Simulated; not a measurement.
# MoCl+ (singlet): PBE, r2SCAN, PBE0, B3LYP, wB97M-V, B2PLYP, RPA-PBE over vertical gaps between states, def2-SVP

Aim: run MoCl+ (singlet) with these functionals over vertical gaps between states, and hold them against the top wave-function level at the same points.

Program: an electronic-structure code, Gaussian basis. Level of theory: def2-SVP, all electrons in the functionals, frozen cores in the correlation of double hybrids and RPA. These are calculated values, not measurements.

Plan: PBE, r2SCAN, PBE0, B3LYP, wB97M-V, B2PLYP, RPA-PBE, at charge 1, singlet; charge 1, triplet.

8 further runs of the same task are left out: 5 for a known fault of the program, 3 set aside as unsound or not needed.

## (1) What is computed

The geometry is a PBE0/def2-TZVP stationary point (not a proven minimum). No spin-orbit coupling is included. Elements past krypton take def2 core potentials.

2 atoms, charge 1, spin multiplicity 1.

Atoms are counted from 1 here; the program's logs count them from 0.

Bond lengths: Mo1–Cl2 2.165 Å.

No dispersion term is added; wB97M-V holds VV10 nonlocal correlation. B3LYP takes the VWN-RPA correlation.

The geometry shown and the zero of energy belong to the point charge 1, singlet. The yardstick, UCCSD(T), and other wave-function levels (R restricted, U unrestricted, valence and pair active spaces) come from earlier runs.

## (2) PBE, charge 1, singlet

Contents of in.yaml:

```yaml
crystal:
  periodic: [false, false, false]
  atoms:
    - {symbol: Mo, position_ang: [0.000000, 0.000000, 0.000000]}
    - {symbol: Cl, position_ang: [0.000000, 0.000000, 2.165200]}
basis:
  gaussian: {orbitals: def2-SVP}
total_charge: 1
magnetization: {spin_polarized: true, initial_magnetization: 0}
hamiltonian: {xc: {name: PBE}}
output: {orbitals: {seedname: orbitals}}
```

The run is started by

```bash
$ dft run in.yaml --threads 1 --pin off --events-out ev --progress --plain --max-ram 3968MiB --backend cpu
```

The program printed:

```text
Functional definition: PBE
  name "PBE"
  cite "Perdew, Burke & Ernzerhof, Phys. Rev. Lett. 77, 3865 (1996) doi:10.1103/PhysRevLett.77.3865"
  parent pbe
  parameter kappa = 0.804
  parameter beta = 0.06672455060314922
  exchange = pbe_x(kappa = kappa, mu = beta*pi^2/3)
  correlation = pbe_c(beta = beta)
498 factors; their error is unknown
mean field evaluation 1: about -14353.5162 eV, gradient 2.6e1 eV
mean field evaluation 2: about -14344.7129 eV, gradient 4.2e1 eV
mean field evaluation 4: about -14353.9444 eV, gradient 1.5e1 eV
mean field evaluation 8: about -14356.0965 eV, gradient 1.5e1 eV
mean field evaluation 16: about -14358.8294 eV, gradient 2.7e0 eV
mean field evaluation 32: about -14359.3565 eV, gradient 1.2e-5 eV
mean field evaluation 64: about -14355.4347 eV, gradient 1.1e-2 eV
mean field evaluation 96: about -14358.6456 eV, gradient 1.1e-1 eV
mean field evaluation 128: about -14358.5296 eV, gradient 7.2e0 eV
mean field evaluation 160: about -14359.1659 eV, gradient 1.4e-3 eV
mean field evaluation 192: about -14359.1704 eV, gradient 4.0e-1 eV
mean field evaluation 224: about -14359.3638 eV, gradient 1.2e-1 eV
mean field -14359.35654280 eV, -527.6966198266 hartree, gradient 5.4e-6 eV, S^2 1.964993; 9 other end points of the search recorded, 0 dependent functions left out
reference -14359.35658830 eV, -527.6966214987 hartree; 15, 15 occupied and 34, 34 virtual orbitals, 498 factors
Total energy: -14359.35658830 eV, -527.6966214987 hartree
```

Run time: 23 s. Hardware: 1 thread of AMD EPYC 7R13, shared host.

From the report: ⟨S²⟩ of the determinant 1.965 (pure singlet: 0.00). The determinant is far from a pure spin state, so its energy mixes those of several spin states (harmless only where they are near-degenerate, as at dissociation).

## (3) PBE, charge 1, triplet

in.yaml, as its differences from that of step 2:

```diff
@@ -8,3 +8,3 @@
 total_charge: 1
-magnetization: {spin_polarized: true, initial_magnetization: 0}
+magnetization: {spin_polarized: true, initial_magnetization: 2}
 hamiltonian: {xc: {name: PBE}}
```

Same command.

The program printed (excerpt; [...] marks lines left out):

```text
Functional definition: PBE
  name "PBE"
  cite "Perdew, Burke & Ernzerhof, Phys. Rev. Lett. 77, 3865 (1996) doi:10.1103/PhysRevLett.77.3865"
  parent pbe
[...]
498 factors; their error is unknown
[...]
mean field -14359.65896239 eV, -527.7077335412 hartree, gradient 2.4e-6 eV, S^2 2.985784; 30 other end points of the search recorded, 0 dependent functions left out
reference -14359.65900799 eV, -527.7077352172 hartree; 16, 14 occupied and 33, 35 virtual orbitals, 498 factors
Total energy: -14359.65900799 eV, -527.7077352172 hartree
```

Wall time 33 s (1 thread of AMD EPYC 7R13, shared host).

From the report: ⟨S²⟩ of the determinant 2.986 (pure triplet: 2.00). The determinant is far from a pure spin state, so its energy mixes those of several spin states (harmless only where they are near-degenerate, as at dissociation).

From charge 1, singlet: -302.4 meV.

## (4) r2SCAN, charge 1, singlet

Contents of in.yaml:

```yaml
crystal:
  periodic: [false, false, false]
  atoms:
    - {symbol: Mo, position_ang: [0.000000, 0.000000, 0.000000]}
    - {symbol: Cl, position_ang: [0.000000, 0.000000, 2.165200]}
basis:
  gaussian: {orbitals: def2-SVP}
total_charge: 1
magnetization: {spin_polarized: true, initial_magnetization: 0}
hamiltonian: {xc: {name: r2SCAN}}
output: {forces: true}
```

The command is unchanged.

The program printed (excerpt; [...] marks lines left out):

```text
Functional definition: r2SCAN
  name "r2SCAN"
  cite "Furness, Kaplan, Ning, Perdew & Sun, J. Phys. Chem. Lett. 11, 8208 (2020) doi:10.1021/acs.jpclett.0c02405"
  cite "Furness, Kaplan, Ning, Perdew & Sun, J. Phys. Chem. Lett. 11, 9248 (2020) doi:10.1021/acs.jpclett.0c03077"
  parent r2scan
[...]
498 factors; their error is unknown
[...]
mean field -14364.04942006 eV, -527.8690798849 hartree, gradient 2.4e-6 eV, S^2 1.977183; 10 other end points of the search recorded, 0 dependent functions left out
[...]
reference -14364.04944097 eV, -527.8690806532 hartree; 15, 15 occupied and 34, 34 virtual orbitals, 498 factors
Total energy: -14364.04944097 eV, -527.8690806532 hartree
Atom 0 at     0.000000     0.000000     0.000000 Å, force     0.000089     0.000047    -0.384335 eV/Å
Atom 1 at     0.000000     0.000000     2.165200 Å, force    -0.000089    -0.000047     0.384335 eV/Å
Dipole moment:     0.027997    -0.053182    -0.872649 e Å
```

It took 63 s on 1 thread of AMD EPYC 7R13, shared host.

From the report: ⟨S²⟩ of the determinant 1.977 (pure singlet: 0.00). The determinant is far from a pure spin state, so its energy mixes those of several spin states (harmless only where they are near-degenerate, as at dissociation).

## (5) r2SCAN, charge 1, triplet

in.yaml, as its differences from that of step 4:

```diff
@@ -8,4 +8,3 @@
 total_charge: 1
-magnetization: {spin_polarized: true, initial_magnetization: 0}
+magnetization: {spin_polarized: true, initial_magnetization: 2}
 hamiltonian: {xc: {name: r2SCAN}}
-output: {forces: true}
```

The command is unchanged.

The program printed (excerpt; [...] marks lines left out):

```text
Functional definition: r2SCAN
  name "r2SCAN"
  cite "Furness, Kaplan, Ning, Perdew & Sun, J. Phys. Chem. Lett. 11, 8208 (2020) doi:10.1021/acs.jpclett.0c02405"
  cite "Furness, Kaplan, Ning, Perdew & Sun, J. Phys. Chem. Lett. 11, 9248 (2020) doi:10.1021/acs.jpclett.0c03077"
  parent r2scan
[...]
498 factors; their error is unknown
[...]
mean field -14364.40097955 eV, -527.8819994578 hartree, gradient 6.9e-7 eV, S^2 3.000814; 22 other end points of the search recorded, 0 dependent functions left out
reference -14364.40099966 eV, -527.8820001969 hartree; 16, 14 occupied and 33, 35 virtual orbitals, 498 factors
Total energy: -14364.40099966 eV, -527.8820001969 hartree
```

It took 52 s on 1 thread of AMD EPYC 7R13, shared host.

From the report: ⟨S²⟩ of the determinant 3.001 (pure triplet: 2.00). The determinant is far from a pure spin state, so its energy mixes those of several spin states (harmless only where they are near-degenerate, as at dissociation).

From charge 1, singlet: -351.6 meV.

## (6) PBE0, charge 1, singlet

in.yaml, as its differences from that of step 5:

```diff
@@ -8,3 +8,4 @@
 total_charge: 1
-magnetization: {spin_polarized: true, initial_magnetization: 2}
-hamiltonian: {xc: {name: r2SCAN}}
+magnetization: {spin_polarized: true, initial_magnetization: 0}
+hamiltonian: {xc: {name: PBE0}}
+output: {forces: true, orbitals: {seedname: orbitals}}
```

Launched as before.

The program printed (excerpt; [...] marks lines left out):

```text
Functional definition: PBE0
  name "PBE0"
  cite "Adamo & Barone, J. Chem. Phys. 110, 6158 (1999) doi:10.1063/1.478522"
  cite "Perdew, Burke & Ernzerhof, Phys. Rev. Lett. 77, 3865 (1996) doi:10.1103/PhysRevLett.77.3865"
  parent pbe
[...]
485 factors; integrals over basis functions are off by at most 1.1e-3 eV
[...]
mean field -14359.53058053 eV, -527.7030155949 hartree, gradient 7.0e-8 eV, S^2 1.975199; 21 other end points of the search recorded, 0 dependent functions left out
[...]
reference -14359.53061580 eV, -527.7030168913 hartree; 15, 15 occupied and 34, 34 virtual orbitals, 485 factors
Total energy: -14359.53061580 eV, -527.7030168913 hartree
Atom 0 at     0.000000     0.000000     0.000000 Å, force    -0.000000     0.000000    -0.564420 eV/Å
Atom 1 at     0.000000     0.000000     2.165200 Å, force     0.000000    -0.000000     0.564420 eV/Å
Dipole moment:    -0.051665    -0.039896    -0.961842 e Å
```

It took 27 s on 1 thread of AMD EPYC 7R13, shared host.

From the report: ⟨S²⟩ of the determinant 1.975 (pure singlet: 0.00). The determinant is far from a pure spin state, so its energy mixes those of several spin states (harmless only where they are near-degenerate, as at dissociation).

The fields below are evaluated on a grid from the run's orbitals.

Frontier orbitals at PBE0/def2-SVP (alpha spin), with the share of their density that lies nearest to each atom:

| orbital | energy (eV) | lies on |
| --- | --- | --- |
| HOMO | -12.73 | Mo1 74 %; Cl2 26 % |
| LUMO | -9.59 | Mo1 89 %; Cl2 11 % |

ELF in a plane through or near 2 of the atoms.

Ten even steps from ' ' (0.00) to '@' (0.88):
```
                                                        
                                                        
              ..              ....::::....              
          ..........        ..--====++==--::            
          ....::....        ::==++****++==--..          
          ..::----::..    ..--**##%%%%##**++--..        
          ..::==++==--::....==%%@@@@@@@@%%**==::..      
            ::++%%%%####==::++@@@@@@@@@@@@%%++--::      
            ::##@@##%%@@##--**%%==::::++@@@@**==::      
            --####  ..**##--****==**%%==%%@@##==--..    
            ==%%##  ..**##--****++##%%==%%@@##==--..    
          ..==%%@@**%%@@**::**%%--::::++@@@@**==--..    
          ..::++##%%%%%%==::++%%@@%%%%@@@@%%**--::      
            ..::--==++==--::==##@@@@@@@@%%##++::..      
                ....::::....--++####%%####++--..        
                    ..........--==++++++==--..          
                        ..  ..::----====--::            
                                ..........              
                                                        
                                                        
```
The map spans 7.4 Å across and 5.2 Å up, centred on the molecule. Atoms in the plane (x, y in Å): Mo1 (-1.1, 0.0), Cl2 (1.1, 0.0).

On the surface of density 0.002 e/bohr³ the electrostatic potential runs from 3.80 V near Cl2 to 10.83 V near Mo1.

The spin density lies nearest to Mo1 93 % (both signs); Cl2 7 %.

## (7) PBE0, charge 1, triplet

in.yaml, as its differences from that of step 6:

```diff
@@ -8,4 +8,4 @@
 total_charge: 1
-magnetization: {spin_polarized: true, initial_magnetization: 0}
+magnetization: {spin_polarized: true, initial_magnetization: 2}
 hamiltonian: {xc: {name: PBE0}}
-output: {forces: true, orbitals: {seedname: orbitals}}
+output: {orbitals: {seedname: orbitals}}
```

Launched as before.

The program printed (excerpt; [...] marks lines left out):

```text
Functional definition: PBE0
  name "PBE0"
  cite "Adamo & Barone, J. Chem. Phys. 110, 6158 (1999) doi:10.1063/1.478522"
  cite "Perdew, Burke & Ernzerhof, Phys. Rev. Lett. 77, 3865 (1996) doi:10.1103/PhysRevLett.77.3865"
  parent pbe
[...]
485 factors; integrals over basis functions are off by at most 1.1e-3 eV
[...]
mean field -14359.86656231 eV, -527.7153626976 hartree, gradient 9.9e-6 eV, S^2 2.981597; 13 other end points of the search recorded, 0 dependent functions left out
reference -14359.86659758 eV, -527.7153639940 hartree; 16, 14 occupied and 33, 35 virtual orbitals, 485 factors
Total energy: -14359.86659758 eV, -527.7153639940 hartree
```

Wall time 20 s (1 thread of AMD EPYC 7R13, shared host).

From the report: ⟨S²⟩ of the determinant 2.982 (pure triplet: 2.00). The determinant is far from a pure spin state, so its energy mixes those of several spin states (harmless only where they are near-degenerate, as at dissociation).

From charge 1, singlet: -336.0 meV.

Orbitals, density, ELF and potential are computed afterwards from the orbital file.

Frontier orbitals at PBE0/def2-SVP (alpha spin), with the share of their density that lies nearest to each atom:

| orbital | energy (eV) | lies on |
| --- | --- | --- |
| HOMO | -12.89 | Mo1 73 %; Cl2 27 % |
| LUMO | -9.93 | Mo1 88 %; Cl2 12 % |

ELF in a plane through or near 2 of the atoms.

Ten even steps from '0' (0.00) to '9' (0.88):
```
0000000000000000000000000000
0000000000000000000000000000
0000001111000001222110000000
0000011221000013455432000000
0000012221000024666543100000
0000012332110136888765310000
0000002355321148999986421000
0000001588874259999998532000
0000002687897368422599632000
0000003770267366468489743100
0000004870167366578489743100
0000014896885268322599643100
0000013578884269888998632000
0000001234552247899987521000
0000000011222135778775310000
0000000000111113455543100000
0000000000111012334432100000
0000000000000000011110000000
0000000000000000000000000000
0000000000000000000000000000
```
The map spans 7.4 Å across and 5.2 Å up, centred on the molecule. Atoms in the plane (x, y in Å): Mo1 (-1.1, 0.0), Cl2 (1.1, 0.0).

On the surface of density 0.002 e/bohr³ the electrostatic potential runs from 3.72 V near Cl2 to 10.73 V near Mo1.

The spin density lies nearest to Mo1 94 %.

## (8) B3LYP, charge 1, singlet

Contents of in.yaml:

```yaml
crystal:
  periodic: [false, false, false]
  atoms:
    - {symbol: Mo, position_ang: [0.000000, 0.000000, 0.000000]}
    - {symbol: Cl, position_ang: [0.000000, 0.000000, 2.165200]}
basis:
  gaussian: {orbitals: def2-SVP}
total_charge: 1
magnetization: {spin_polarized: true, initial_magnetization: 0}
hamiltonian: {xc: {name: B3LYP}}
```

Same command.

The program printed (excerpt; [...] marks lines left out):

```text
Functional definition: B3LYP
  name "B3LYP"
  cite "Stephens, Devlin, Chabalowski & Frisch, J. Phys. Chem. 98, 11623 (1994) doi:10.1021/j100096a001"
  cite "Becke, Phys. Rev. A 38, 3098 (1988) doi:10.1103/PhysRevA.38.3098"
  cite "Lee, Yang & Parr, Phys. Rev. B 37, 785 (1988) doi:10.1103/PhysRevB.37.785"
  cite "Vosko, Wilk & Nusair, Can. J. Phys. 58, 1200 (1980) doi:10.1139/p80-159"
[...]
485 factors; integrals over basis functions are off by at most 1.1e-3 eV
[...]
mean field -14364.96697621 eV, -527.9027994513 hartree, gradient 7.1e-6 eV, S^2 1.965404; 18 other end points of the search recorded, 0 dependent functions left out
reference -14364.96718225 eV, -527.9028070232 hartree; 15, 15 occupied and 34, 34 virtual orbitals, 485 factors
Total energy: -14364.96718225 eV, -527.9028070232 hartree
```

Run time: 29 s. Hardware: 1 thread of AMD EPYC 7R13, shared host.

From the report: ⟨S²⟩ of the determinant 1.965 (pure singlet: 0.00). The determinant is far from a pure spin state, so its energy mixes those of several spin states (harmless only where they are near-degenerate, as at dissociation).

## (9) B3LYP, charge 1, triplet

in.yaml, as its differences from that of step 8:

```diff
@@ -8,3 +8,3 @@
 total_charge: 1
-magnetization: {spin_polarized: true, initial_magnetization: 0}
+magnetization: {spin_polarized: true, initial_magnetization: 2}
 hamiltonian: {xc: {name: B3LYP}}
```

The command is unchanged.

The program printed (excerpt; [...] marks lines left out):

```text
Functional definition: B3LYP
  name "B3LYP"
  cite "Stephens, Devlin, Chabalowski & Frisch, J. Phys. Chem. 98, 11623 (1994) doi:10.1021/j100096a001"
  cite "Becke, Phys. Rev. A 38, 3098 (1988) doi:10.1103/PhysRevA.38.3098"
  cite "Lee, Yang & Parr, Phys. Rev. B 37, 785 (1988) doi:10.1103/PhysRevB.37.785"
  cite "Vosko, Wilk & Nusair, Can. J. Phys. 58, 1200 (1980) doi:10.1139/p80-159"
[...]
485 factors; integrals over basis functions are off by at most 1.1e-3 eV
[...]
mean field -14365.25221765 eV, -527.9132818808 hartree, gradient 6.0e-6 eV, S^2 2.969354; 13 other end points of the search recorded, 0 dependent functions left out
reference -14365.25242375 eV, -527.9132894552 hartree; 16, 14 occupied and 33, 35 virtual orbitals, 485 factors
Total energy: -14365.25242375 eV, -527.9132894552 hartree
```

Run time: 27 s. Hardware: 1 thread of AMD EPYC 7R13, shared host.

From the report: ⟨S²⟩ of the determinant 2.969 (pure triplet: 2.00). The determinant is far from a pure spin state, so its energy mixes those of several spin states (harmless only where they are near-degenerate, as at dissociation).

From charge 1, singlet: -285.2 meV.

## (10) wB97M-V, charge 1, singlet

in.yaml, as its differences from that of step 9:

```diff
@@ -8,3 +8,4 @@
 total_charge: 1
-magnetization: {spin_polarized: true, initial_magnetization: 2}
-hamiltonian: {xc: {name: B3LYP}}
+magnetization: {spin_polarized: true, initial_magnetization: 0}
+hamiltonian: {xc: {name: wB97M-V}}
+output: {forces: true, orbitals: {seedname: orbitals}}
```

Same command.

The program printed (excerpt; [...] marks lines left out):

```text
Functional definition: wB97M-V
  name "wB97M-V"
  cite "Mardirossian & Head-Gordon, J. Chem. Phys. 144, 214110 (2016) doi:10.1063/1.4952647"
  cite "Becke, J. Chem. Phys. 107, 8554 (1997) doi:10.1063/1.475007"
  cite "Vydrov & Van Voorhis, J. Chem. Phys. 133, 244103 (2010) doi:10.1063/1.3521275"
  # Of w^i u^j: cxij and so on, Table III.
[...]
  gx(w, u) = 1 - cx + cx01*u + cx10*w
  gss(w, u) = css00 + css04*u^4 + css10*w + css20*w^2 + css43*w^4*u^3
  gos(w, u) = cos00 + cos10*w + (cos20 + cos21*u)*w^2 + (cos60 + cos61*u)*w^6
[...]
      + integral(e_c_pw_mod_opposite_spin*gos(b97_w_opposite, b97_u_opposite)) + vv10(b, c)
485 factors; integrals over basis functions are off by at most 1.1e-3 eV
111 factors; integrals over basis functions are off by at most 7.9e-5 eV
[...]
mean field -14360.83553252 eV, -527.7509716962 hartree, gradient 8.4e-9 eV, S^2 1.954839; 13 other end points of the search recorded, 0 dependent functions left out
[...]
reference -14360.83558689 eV, -527.7509736942 hartree; 15, 15 occupied and 34, 34 virtual orbitals, 485 factors
Total energy: -14360.83558689 eV, -527.7509736942 hartree
Atom 0 at     0.000000     0.000000     0.000000 Å, force    -0.000000    -0.000000    -0.683981 eV/Å
Atom 1 at     0.000000     0.000000     2.165200 Å, force     0.000000     0.000000     0.683981 eV/Å
Dipole moment:     0.043773    -0.043954    -1.016756 e Å
```

Wall time 2.6 min (1 thread of AMD EPYC 7R13, shared host); peak memory 0.3 GiB.

From the report: ⟨S²⟩ of the determinant 1.955 (pure singlet: 0.00). The determinant is far from a pure spin state, so its energy mixes those of several spin states (harmless only where they are near-degenerate, as at dissociation).

## (11) wB97M-V, charge 1, triplet

in.yaml, as its differences from that of step 10:

```diff
@@ -8,4 +8,4 @@
 total_charge: 1
-magnetization: {spin_polarized: true, initial_magnetization: 0}
+magnetization: {spin_polarized: true, initial_magnetization: 2}
 hamiltonian: {xc: {name: wB97M-V}}
-output: {forces: true, orbitals: {seedname: orbitals}}
+output: {orbitals: {seedname: orbitals}}
```

The command is unchanged.

The program printed (excerpt; [...] marks lines left out):

```text
Functional definition: wB97M-V
  name "wB97M-V"
  cite "Mardirossian & Head-Gordon, J. Chem. Phys. 144, 214110 (2016) doi:10.1063/1.4952647"
  cite "Becke, J. Chem. Phys. 107, 8554 (1997) doi:10.1063/1.475007"
  cite "Vydrov & Van Voorhis, J. Chem. Phys. 133, 244103 (2010) doi:10.1063/1.3521275"
  # Of w^i u^j: cxij and so on, Table III.
[...]
  gx(w, u) = 1 - cx + cx01*u + cx10*w
  gss(w, u) = css00 + css04*u^4 + css10*w + css20*w^2 + css43*w^4*u^3
  gos(w, u) = cos00 + cos10*w + (cos20 + cos21*u)*w^2 + (cos60 + cos61*u)*w^6
[...]
      + integral(e_c_pw_mod_opposite_spin*gos(b97_w_opposite, b97_u_opposite)) + vv10(b, c)
485 factors; integrals over basis functions are off by at most 1.1e-3 eV
111 factors; integrals over basis functions are off by at most 7.9e-5 eV
[...]
mean field -14361.21494014 eV, -527.7649146691 hartree, gradient 4.1e-6 eV, S^2 2.959112; 11 other end points of the search recorded, 0 dependent functions left out
reference -14361.21499477 eV, -527.7649166766 hartree; 16, 14 occupied and 33, 35 virtual orbitals, 485 factors
Total energy: -14361.21499477 eV, -527.7649166766 hartree
```

It took 99 s on 1 thread of AMD EPYC 7R13, shared host; peak memory 0.3 GiB.

From the report: ⟨S²⟩ of the determinant 2.959 (pure triplet: 2.00). The determinant is far from a pure spin state, so its energy mixes those of several spin states (harmless only where they are near-degenerate, as at dissociation).

From charge 1, singlet: -379.4 meV.

[end of part 1 of 2]
